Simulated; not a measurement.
# BGePH (doublet): PBE, r2SCAN, PBE0, B3LYP, r2SCANh, wB97M-V, B2PLYP, RPA-PBE over vertical spin and charge gaps, cc-pVTZ

How well do these functionals follow the top wave-function level for BGePH (doublet) over vertical spin and charge gaps?

Computed with an electronic-structure code, Gaussian basis. Level: cc-pVTZ, all electrons in the functionals, frozen cores in the correlation of double hybrids and RPA.

The runs, in order: PBE, r2SCAN, PBE0, B3LYP, r2SCANh, wB97M-V, B2PLYP, RPA-PBE, at charge 0, doublet; charge 0, quartet; charge 1, singlet; charge 1, triplet (not every functional at every point).

3 further runs of the same task are left out: 3 set aside as unsound or not needed. Runs told in other sessions of the task aren't counted.

**1. What is computed**

The geometry is a PBE0/def2-TZVP stationary point (not a proven minimum). No spin-orbit coupling is included. The filled d shell of Ge may be among the frozen orbitals whatever the setting's name suggests.

4 atoms, charge 0, spin multiplicity 2.

Atoms are counted from 1 here; the program's logs count them from 0.

Bond lengths: B1–Ge2 1.915 Å, B1–H4 1.182 Å, Ge2–P3 2.037 Å. Angles: Ge2–B1–H4 148.7°, B1–Ge2–P3 165.4°.

No dispersion term is added; wB97M-V holds VV10 nonlocal correlation. B3LYP takes the VWN-RPA correlation.

The geometry shown and the zero of energy belong to the point charge 0, doublet. The yardstick, UCCSD(T), and other wave-function levels (R restricted, U unrestricted, valence and pair active spaces) come from earlier runs.

**2. PBE, charge 0, doublet**

in.yaml reads:

```yaml
crystal:
  periodic: [false, false, false]
  atoms:
    - {symbol: B, position_ang: [0.000018, -0.243966, 1.173147]}
    - {symbol: Ge, position_ang: [0.000018, 0.105928, -0.709609]}
    - {symbol: P, position_ang: [0.000010, -0.038223, -2.741853]}
    - {symbol: H, position_ang: [-0.000047, 0.176261, 2.278315]}
basis:
  gaussian: {orbitals: cc-pVTZ}
magnetization: {spin_polarized: true, initial_magnetization: 1}
hamiltonian: {xc: {name: PBE}}
output: {orbitals: {seedname: orbitals}}
```

Launch:

```sh
$ dft run in.yaml --threads 2 --pin off --events-out ev --progress --plain --max-ram 24576MiB --backend cuda --devices 0, --max-vram 18GiB
```

The program printed (excerpt; [...] marks lines left out):

```text
Functional definition: PBE
  name "PBE"
  cite "Perdew, Burke & Ernzerhof, Phys. Rev. Lett. 77, 3865 (1996) doi:10.1103/PhysRevLett.77.3865"
  parent pbe
[...]
894 factors; their error is unknown
[...]
mean field -66483.65568881 eV, -2443.2292823235 hartree, gradient 8.4e-6 eV, S^2 0.770213; 10 other end points of the search recorded, 0 dependent functions left out
reference -66483.65572166 eV, -2443.2292835306 hartree; 27, 26 occupied and 94, 95 virtual orbitals, 894 factors
Total energy: -66483.65572166 eV, -2443.2292835306 hartree
```

It took 12 s on 1 × H100 (card shared with other runs) with 2 threads of AMD EPYC 7R13, shared host; peak host memory 0.78 GiB.

From the report: ⟨S²⟩ of the determinant 0.770 (pure doublet: 0.75).

**3. PBE, charge 0, quartet**

in.yaml: that of step 2 with these lines changed.

```diff
@@ -9,3 +9,3 @@
   gaussian: {orbitals: cc-pVTZ}
-magnetization: {spin_polarized: true, initial_magnetization: 1}
+magnetization: {spin_polarized: true, initial_magnetization: 3}
 hamiltonian: {xc: {name: PBE}}
```

The command is unchanged.

The program printed (excerpt; [...] marks lines left out):

```text
Functional definition: PBE
  name "PBE"
  cite "Perdew, Burke & Ernzerhof, Phys. Rev. Lett. 77, 3865 (1996) doi:10.1103/PhysRevLett.77.3865"
  parent pbe
[...]
894 factors; their error is unknown
[...]
mean field -66482.52794584 eV, -2443.1878385338 hartree, gradient 5.9e-6 eV, S^2 3.766525; 4 other end points of the search recorded, 0 dependent functions left out
reference -66482.52798078 eV, -2443.1878398178 hartree; 28, 25 occupied and 93, 96 virtual orbitals, 894 factors
Total energy: -66482.52798078 eV, -2443.1878398178 hartree
```

Wall time 8 s (1 × H100 (card shared with other runs) with 2 threads of AMD EPYC 7R13, shared host); peak host memory 0.79 GiB.

From the report: ⟨S²⟩ of the determinant 3.767 (pure quartet: 3.75).

From charge 0, doublet: +108.8 kJ/mol.

**4. PBE, charge 1, singlet**

in.yaml: that of step 3 with these lines changed.

```diff
@@ -9,3 +9,4 @@
   gaussian: {orbitals: cc-pVTZ}
-magnetization: {spin_polarized: true, initial_magnetization: 3}
+total_charge: 1
+magnetization: {spin_polarized: true, initial_magnetization: 0}
 hamiltonian: {xc: {name: PBE}}
```

Launch:

```sh
$ dft run in.yaml --threads 1 --pin off --events-out ev --progress --plain --max-ram 4096MiB --backend cpu
```

The program printed (excerpt; [...] marks lines left out):

```text
Functional definition: PBE
  name "PBE"
  cite "Perdew, Burke & Ernzerhof, Phys. Rev. Lett. 77, 3865 (1996) doi:10.1103/PhysRevLett.77.3865"
  parent pbe
[...]
894 factors; their error is unknown
[...]
mean field -66475.62599173 eV, -2442.9341963985 hartree, gradient 6.7e-6 eV, S^2 0.270691; 11 other end points of the search recorded, 0 dependent functions left out
reference -66475.62602548 eV, -2442.9341976388 hartree; 26, 26 occupied and 95, 95 virtual orbitals, 894 factors
Total energy: -66475.62602548 eV, -2442.9341976388 hartree
```

It took 11 s on 1 thread of AMD EPYC 7R13, shared host; peak memory 0.29 GiB.

From the report: ⟨S²⟩ of the determinant 0.271 (pure singlet: 0.00).

From charge 0, doublet: +774.7 kJ/mol.

**5. PBE, charge 1, triplet**

in.yaml: that of step 4 with these lines changed.

```diff
@@ -10,3 +10,3 @@
 total_charge: 1
-magnetization: {spin_polarized: true, initial_magnetization: 0}
+magnetization: {spin_polarized: true, initial_magnetization: 2}
 hamiltonian: {xc: {name: PBE}}
```

Launch:

```sh
$ dft run in.yaml --threads 2 --pin off --events-out ev --progress --plain --max-ram 24576MiB --backend cuda --devices 0, --max-vram 18GiB
```

The program printed (excerpt; [...] marks lines left out):

```text
Functional definition: PBE
  name "PBE"
  cite "Perdew, Burke & Ernzerhof, Phys. Rev. Lett. 77, 3865 (1996) doi:10.1103/PhysRevLett.77.3865"
  parent pbe
[...]
894 factors; their error is unknown
[...]
mean field -66474.82445086 eV, -2442.9047403149 hartree, gradient 6.6e-6 eV, S^2 2.007482; 10 other end points of the search recorded, 0 dependent functions left out
reference -66474.82448620 eV, -2442.9047416135 hartree; 27, 25 occupied and 94, 96 virtual orbitals, 894 factors
Total energy: -66474.82448620 eV, -2442.9047416135 hartree
```

Wall time 13 s (1 × H100 (card shared with other runs) with 2 threads of AMD EPYC 7R13, shared host); peak host memory 0.79 GiB.

From the report: ⟨S²⟩ of the determinant 2.007 (pure triplet: 2.00).

From charge 0, doublet: +852.1 kJ/mol.

**6. r2SCAN, charge 0, doublet**

in.yaml: that of step 5 with these lines changed.

```diff
@@ -9,5 +9,4 @@
   gaussian: {orbitals: cc-pVTZ}
-total_charge: 1
-magnetization: {spin_polarized: true, initial_magnetization: 2}
-hamiltonian: {xc: {name: PBE}}
-output: {orbitals: {seedname: orbitals}}
+magnetization: {spin_polarized: true, initial_magnetization: 1}
+hamiltonian: {xc: {name: r2SCAN}}
+output: {forces: true}
```

The command is unchanged.

The program printed:

```text
Functional definition: r2SCAN
  name "r2SCAN"
  cite "Furness, Kaplan, Ning, Perdew & Sun, J. Phys. Chem. Lett. 11, 8208 (2020) doi:10.1021/acs.jpclett.0c02405"
  cite "Furness, Kaplan, Ning, Perdew & Sun, J. Phys. Chem. Lett. 11, 9248 (2020) doi:10.1021/acs.jpclett.0c03077"
  parent r2scan
  parameter k0 = 0.174
  parameter k1 = 0.065
  parameter a1 = 4.9479
  exchange = r2scan_x(k0 = k0, k1 = k1, a1 = a1)
  correlation = r2scan_c
894 factors; their error is unknown
mean field evaluation 1: about -66494.5743 eV, gradient 1.6e1 eV
mean field evaluation 2: about -66491.8314 eV, gradient 2.2e1 eV
mean field evaluation 4: about -66495.9486 eV, gradient 4.5e0 eV
mean field evaluation 8: about -66496.1296 eV, gradient 8.1e-2 eV
mean field evaluation 16: about -66496.1126 eV, gradient 1.1e-2 eV
mean field evaluation 32: about -66496.1128 eV, gradient 7.6e-6 eV
mean field evaluation 64: about -66495.6774 eV, gradient 3.2e0 eV
mean field -66496.11280466 eV, -2443.6870728872 hartree, gradient 2.5e-7 eV, S^2 0.800716; 10 other end points of the search recorded, 0 dependent functions left out
the calculation of the forces begins
reference -66496.11281688 eV, -2443.6870733362 hartree; 27, 26 occupied and 94, 95 virtual orbitals, 894 factors
Total energy: -66496.11281688 eV, -2443.6870733362 hartree
Atom 0 at     0.000018    -0.243966     1.173147 Å, force    -0.000003     0.003219    -0.019269 eV/Å
Atom 1 at     0.000018     0.105928    -0.709609 Å, force    -0.000013     0.027442     0.264153 eV/Å
Atom 2 at     0.000010    -0.038223    -2.741853 Å, force     0.000008    -0.023724    -0.205287 eV/Å
Atom 3 at    -0.000047     0.176261     2.278315 Å, force     0.000009    -0.006936    -0.039597 eV/Å
Dipole moment:    -0.000001     0.035608     0.382102 e Å
```

It took 20 s on 1 × H100 (card shared with other runs) with 2 threads of AMD EPYC 7R13, shared host; peak host memory 0.82 GiB.

From the report: ⟨S²⟩ of the determinant 0.801 (pure doublet: 0.75).

**7. r2SCAN, charge 0, quartet**

in.yaml: that of step 6 with these lines changed.

```diff
@@ -9,4 +9,3 @@
   gaussian: {orbitals: cc-pVTZ}
-magnetization: {spin_polarized: true, initial_magnetization: 1}
+magnetization: {spin_polarized: true, initial_magnetization: 3}
 hamiltonian: {xc: {name: r2SCAN}}
-output: {forces: true}
```

Same command.

The program printed (excerpt; [...] marks lines left out):

```text
Functional definition: r2SCAN
  name "r2SCAN"
  cite "Furness, Kaplan, Ning, Perdew & Sun, J. Phys. Chem. Lett. 11, 8208 (2020) doi:10.1021/acs.jpclett.0c02405"
  cite "Furness, Kaplan, Ning, Perdew & Sun, J. Phys. Chem. Lett. 11, 9248 (2020) doi:10.1021/acs.jpclett.0c03077"
  parent r2scan
[...]
894 factors; their error is unknown
[...]
mean field -66495.16318729 eV, -2443.6521750924 hartree, gradient 7.7e-6 eV, S^2 3.788203; 4 other end points of the search recorded, 0 dependent functions left out
reference -66495.16319997 eV, -2443.6521755585 hartree; 28, 25 occupied and 93, 96 virtual orbitals, 894 factors
Total energy: -66495.16319997 eV, -2443.6521755585 hartree
```

Wall time 10 s (1 × H100 (card shared with other runs) with 2 threads of AMD EPYC 7R13, shared host); peak host memory 0.81 GiB.

From the report: ⟨S²⟩ of the determinant 3.788 (pure quartet: 3.75).

From charge 0, doublet: +91.6 kJ/mol.

**8. r2SCAN, charge 1, singlet**

in.yaml: that of step 7 with these lines changed.

```diff
@@ -9,3 +9,5 @@
   gaussian: {orbitals: cc-pVTZ}
-magnetization: {spin_polarized: true, initial_magnetization: 3}
+total_charge: 1
+magnetization: {spin_polarized: true, initial_magnetization: 0}
 hamiltonian: {xc: {name: r2SCAN}}
+output: {forces: true}
```

Launch:

```sh
$ dft run in.yaml --threads 1 --pin off --events-out ev --progress --plain --max-ram 4096MiB --backend cpu
```

The program printed:

```text
Functional definition: r2SCAN
  name "r2SCAN"
  cite "Furness, Kaplan, Ning, Perdew & Sun, J. Phys. Chem. Lett. 11, 8208 (2020) doi:10.1021/acs.jpclett.0c02405"
  cite "Furness, Kaplan, Ning, Perdew & Sun, J. Phys. Chem. Lett. 11, 9248 (2020) doi:10.1021/acs.jpclett.0c03077"
  parent r2scan
  parameter k0 = 0.174
  parameter k1 = 0.065
  parameter a1 = 4.9479
  exchange = r2scan_x(k0 = k0, k1 = k1, a1 = a1)
  correlation = r2scan_c
894 factors; their error is unknown
mean field evaluation 1: about -66485.8601 eV, gradient 1.8e1 eV
mean field evaluation 2: about -66456.3044 eV, gradient 5.8e1 eV
mean field evaluation 4: about -66486.1194 eV, gradient 1.5e1 eV
mean field evaluation 8: about -66487.5181 eV, gradient 6.5e0 eV
mean field evaluation 16: about -66487.8267 eV, gradient 3.7e-3 eV
mean field evaluation 32: about -66487.9181 eV, gradient 1.3e0 eV
mean field evaluation 64: about -66487.9684 eV, gradient 9.9e-3 eV
mean field evaluation 96: about -66486.8030 eV, gradient 3.2e0 eV
mean field -66487.96836238 eV, -2443.3877701540 hartree, gradient 2.7e-5 eV, S^2 0.712080; 13 other end points of the search recorded, 0 dependent functions left out
the calculation of the forces begins
reference -66487.96837570 eV, -2443.3877706434 hartree; 26, 26 occupied and 95, 95 virtual orbitals, 894 factors
Total energy: -66487.96837570 eV, -2443.3877706434 hartree
Atom 0 at     0.000018    -0.243966     1.173147 Å, force    -0.000087     0.876973    -0.021111 eV/Å
Atom 1 at     0.000018     0.105928    -0.709609 Å, force     0.000033    -0.301311     1.207722 eV/Å
Atom 2 at     0.000010    -0.038223    -2.741853 Å, force    -0.000002    -0.052741    -1.267841 eV/Å
Atom 3 at    -0.000047     0.176261     2.278315 Å, force     0.000055    -0.522922     0.081230 eV/Å
Dipole moment:     0.000003    -0.108174     0.558872 e Å
```

Wall time 43 s (1 thread of AMD EPYC 7R13, shared host); peak memory 0.34 GiB.

From the report: ⟨S²⟩ of the determinant 0.712 (pure singlet: 0.00). The determinant of r2SCAN (⟨S²⟩ 0.71) is far from a pure spin state, so its energy mixes those of several spin states; that is harmless only where they are near-degenerate.

From charge 0, doublet: +785.8 kJ/mol.

**9. r2SCAN, charge 1, triplet**

in.yaml: that of step 8 with these lines changed.

```diff
@@ -10,4 +10,3 @@
 total_charge: 1
-magnetization: {spin_polarized: true, initial_magnetization: 0}
+magnetization: {spin_polarized: true, initial_magnetization: 2}
 hamiltonian: {xc: {name: r2SCAN}}
-output: {forces: true}
```

Launch:

```sh
$ dft run in.yaml --threads 2 --pin off --events-out ev --progress --plain --max-ram 24576MiB --backend cuda --devices 0, --max-vram 18GiB
```

The program printed (excerpt; [...] marks lines left out):

```text
Functional definition: r2SCAN
  name "r2SCAN"
  cite "Furness, Kaplan, Ning, Perdew & Sun, J. Phys. Chem. Lett. 11, 8208 (2020) doi:10.1021/acs.jpclett.0c02405"
  cite "Furness, Kaplan, Ning, Perdew & Sun, J. Phys. Chem. Lett. 11, 9248 (2020) doi:10.1021/acs.jpclett.0c03077"
  parent r2scan
[...]
894 factors; their error is unknown
[...]
mean field -66487.33545053 eV, -2443.3645110724 hartree, gradient 8.4e-6 eV, S^2 2.027129; 9 other end points of the search recorded, 0 dependent functions left out
reference -66487.33546390 eV, -2443.3645115639 hartree; 27, 25 occupied and 94, 96 virtual orbitals, 894 factors
Total energy: -66487.33546390 eV, -2443.3645115639 hartree
```

Run time: 10 s. Hardware: 1 × H100 (card shared with other runs) with 2 threads of AMD EPYC 7R13, shared host; peak host memory 0.82 GiB.

From the report: ⟨S²⟩ of the determinant 2.027 (pure triplet: 2.00).

From charge 0, doublet: +846.9 kJ/mol.

**10. PBE0, charge 0, doublet**

in.yaml: that of step 9 with these lines changed.

```diff
@@ -9,4 +9,4 @@
   gaussian: {orbitals: cc-pVTZ}
-total_charge: 1
-magnetization: {spin_polarized: true, initial_magnetization: 2}
-hamiltonian: {xc: {name: r2SCAN}}
+magnetization: {spin_polarized: true, initial_magnetization: 1}
+hamiltonian: {xc: {name: PBE0}}
+output: {forces: true, orbitals: {seedname: orbitals}}
```

The command is unchanged.

The program printed (excerpt; [...] marks lines left out):

```text
Functional definition: PBE0
  name "PBE0"
  cite "Adamo & Barone, J. Chem. Phys. 110, 6158 (1999) doi:10.1063/1.478522"
  cite "Perdew, Burke & Ernzerhof, Phys. Rev. Lett. 77, 3865 (1996) doi:10.1103/PhysRevLett.77.3865"
  parent pbe
[...]
970 factors; their error is unknown
[...]
mean field -66485.71647796 eV, -2443.3050149278 hartree, gradient 9.7e-8 eV, S^2 0.825197; 6 other end points of the search recorded, 0 dependent functions left out
[...]
Total energy: -66485.71650284 eV, -2443.3050158420 hartree
Atom 0 at     0.000018    -0.243966     1.173147 Å, force    -0.000003     0.007357     0.018266 eV/Å
Atom 1 at     0.000018     0.105928    -0.709609 Å, force    -0.000013     0.004612     0.049710 eV/Å
Atom 2 at     0.000010    -0.038223    -2.741853 Å, force     0.000008    -0.004396    -0.052816 eV/Å
Atom 3 at    -0.000047     0.176261     2.278315 Å, force     0.000008    -0.007573    -0.015160 eV/Å
Dipole moment:    -0.000002     0.044364     0.405531 e Å
```

Wall time 24 s (1 × H100 (card shared with other runs) with 2 threads of AMD EPYC 7R13, shared host); peak host memory 0.81 GiB.

From the report: ⟨S²⟩ of the determinant 0.825 (pure doublet: 0.75).

**11. PBE0, charge 0, quartet**

in.yaml: that of step 10 with these lines changed.

```diff
@@ -9,4 +9,4 @@
   gaussian: {orbitals: cc-pVTZ}
-magnetization: {spin_polarized: true, initial_magnetization: 1}
+magnetization: {spin_polarized: true, initial_magnetization: 3}
 hamiltonian: {xc: {name: PBE0}}
-output: {forces: true, orbitals: {seedname: orbitals}}
+output: {orbitals: {seedname: orbitals}}
```

Launched as before.

The program printed (excerpt; [...] marks lines left out):

```text
Functional definition: PBE0
  name "PBE0"
  cite "Adamo & Barone, J. Chem. Phys. 110, 6158 (1999) doi:10.1063/1.478522"
  cite "Perdew, Burke & Ernzerhof, Phys. Rev. Lett. 77, 3865 (1996) doi:10.1103/PhysRevLett.77.3865"
  parent pbe
[...]
970 factors; their error is unknown
[...]
mean field -66484.81718392 eV, -2443.2719664816 hartree, gradient 3.7e-6 eV, S^2 3.782247; 3 other end points of the search recorded, 0 dependent functions left out
reference -66484.81721025 eV, -2443.2719674492 hartree; 28, 25 occupied and 93, 96 virtual orbitals, 970 factors
Total energy: -66484.81721025 eV, -2443.2719674492 hartree
```

It took 12 s on 1 × H100 (card shared with other runs) with 2 threads of AMD EPYC 7R13, shared host; peak host memory 0.81 GiB.

From the report: ⟨S²⟩ of the determinant 3.782 (pure quartet: 3.75).

From charge 0, doublet: +86.8 kJ/mol.

The fields below are evaluated on a grid from the run's orbitals.

Frontier orbitals at PBE0/cc-pVTZ (alpha spin), with the share of their density that lies nearest to each atom:

```tsv
orbital	energy (eV)	lies on
HOMO-1	-6.13	B1 47 %; P3 27 %; Ge2 21 %
HOMO	-6.13	B1 49 %; P3 33 %; Ge2 12 %
LUMO	-1.38	Ge2 44 %; B1 28 %; P3 21 %
```

ELF in a plane through or near 4 of the atoms.

Ten even steps from ' ' (0.00) to '@' (1.00):
```
                                                        
            ................                            
        ..::----::::::----::..                          
      ..--++++++======++++==--....                      
      --**####**++++********++--..  ....::..            
    ..++##%%%%##**************==::::==++##++::          
  ..--**%%@@@@%%####**----==##++----##%%@@%%**          
  ..==##@@@@##++####==::::::**##++++@@@@@@@@%%::        
  ::++%%@@++....++##::++##--++##==**@@@@@@@@@@==        
  ::++%%@@::++##--##::++--==++##  ..@@@@@@@@@@==        
  ::++%%%%::++##--%%::****--**==::::%%@@@@@@@@==        
  ::==%%@@++::--++%%------::##++::::##@@@@@@%%::        
  ..==##%%%%****##%%**::::--####--::##%%%%##++          
    ::**%%@@@@%%%%%%##====++##%%##******++--..          
    ..==##%%%%%%####**++====**##%%##++==::..            
      ::++######**++++--::::==**##**==::..              
      ..--==++++====--::....--++++++--..                
        ..::::--::::..      ..------..                  
              ..              ......                    
                                                        
```
The map spans 10.7 Å across and 5.7 Å up, centred on the molecule. Atoms in the plane (x, y in Å): B1 (1.2, -0.3), Ge2 (-0.7, 0.1), P3 (-2.7, 0.0), H4 (2.3, 0.2).

log10 of the density (e/Å³) in the same plane.

Values, 10 rows by 14 columns:
```
-4.0 -3.9 -3.2 -2.9 -2.7 -2.7 -2.7 -2.9 -3.1 -3.5 -3.9 -4.0 -4.0 -4.0
-4.0 -3.1 -2.4 -2.1 -2.0 -1.9 -1.9 -2.1 -2.4 -2.8 -3.1 -3.6 -4.0 -4.0
-3.4 -2.5 -1.7 -1.3 -1.2 -1.2 -1.2 -1.4 -1.7 -2.0 -2.2 -2.8 -3.9 -4.0
-3.0 -2.1 -1.0 -0.5 -0.5 -0.5 -0.4 -0.7 -1.0 -1.0 -1.2 -2.1 -3.4 -4.0
-2.8 -1.7 -0.5  0.2 -0.1  0.1  1.4 -0.2 -0.4 -0.2 -0.3 -1.6 -3.1 -4.0
-2.8 -1.7 -0.4  1.4  0.1  0.1  1.7 -0.1  0.7  0.1 -0.3 -1.5 -3.1 -4.0
-2.9 -1.9 -0.7 -0.2 -0.3 -0.4 -0.2 -0.4 -0.2 -0.4 -1.0 -1.9 -3.3 -4.0
-3.2 -2.3 -1.3 -0.9 -0.9 -1.0 -1.1 -1.0 -0.8 -1.1 -1.7 -2.5 -3.7 -4.0
-3.7 -2.8 -2.0 -1.7 -1.6 -1.8 -1.8 -1.7 -1.6 -1.8 -2.4 -3.1 -4.0 -4.0
-4.0 -3.5 -2.8 -2.5 -2.5 -2.5 -2.6 -2.4 -2.4 -2.6 -3.0 -3.7 -4.0 -4.0
```
The map spans 10.7 Å across and 5.7 Å up, centred on the molecule. Atoms in the plane (x, y in Å): B1 (1.2, -0.3), Ge2 (-0.7, 0.1), P3 (-2.7, 0.0), H4 (2.3, 0.2).

On the surface of density 0.002 e/bohr³ the electrostatic potential runs from -0.23 V near P3 to 1.59 V near Ge2.

The spin density lies nearest to P3 39 %; B1 37 %; Ge2 20 %.

**12. PBE0, charge 1, singlet**

in.yaml: that of step 11 with these lines changed.

```diff
@@ -9,4 +9,5 @@
   gaussian: {orbitals: cc-pVTZ}
-magnetization: {spin_polarized: true, initial_magnetization: 3}
+total_charge: 1
+magnetization: {spin_polarized: true, initial_magnetization: 0}
 hamiltonian: {xc: {name: PBE0}}
-output: {orbitals: {seedname: orbitals}}
+output: {forces: true, orbitals: {seedname: orbitals}}
```

Launch:

```sh
$ dft run in.yaml --threads 1 --pin off --events-out ev --progress --plain --max-ram 4096MiB --backend cpu
```

The program printed (excerpt; [...] marks lines left out):

```text
Functional definition: PBE0
  name "PBE0"
  cite "Adamo & Barone, J. Chem. Phys. 110, 6158 (1999) doi:10.1063/1.478522"
  cite "Perdew, Burke & Ernzerhof, Phys. Rev. Lett. 77, 3865 (1996) doi:10.1103/PhysRevLett.77.3865"
  parent pbe
[...]
970 factors; their error is unknown
[...]
mean field -66477.63204145 eV, -2443.0079173657 hartree, gradient 1.5e-5 eV, S^2 0.829771; 13 other end points of the search recorded, 0 dependent functions left out
[...]
Total energy: -66477.63206769 eV, -2443.0079183302 hartree
Atom 0 at     0.000018    -0.243966     1.173147 Å, force    -0.000088     0.875603    -0.070606 eV/Å
Atom 1 at     0.000018     0.105928    -0.709609 Å, force     0.000033    -0.274278     1.343675 eV/Å
Atom 2 at     0.000010    -0.038223    -2.741853 Å, force    -0.000001    -0.075774    -1.385027 eV/Å
Atom 3 at    -0.000047     0.176261     2.278315 Å, force     0.000056    -0.525551     0.111958 eV/Å
Dipole moment:     0.000003    -0.104714     0.566722 e Å
```

It took 31 s on 1 thread of AMD EPYC 7R13, shared host; peak memory 0.46 GiB.

From the report: ⟨S²⟩ of the determinant 0.830 (pure singlet: 0.00). The determinant of PBE0 (⟨S²⟩ 0.83) is far from a pure spin state, so its energy mixes those of several spin states; that is harmless only where they are near-degenerate.

From charge 0, doublet: +780.0 kJ/mol.

(Part 1 of 3 ends here.)
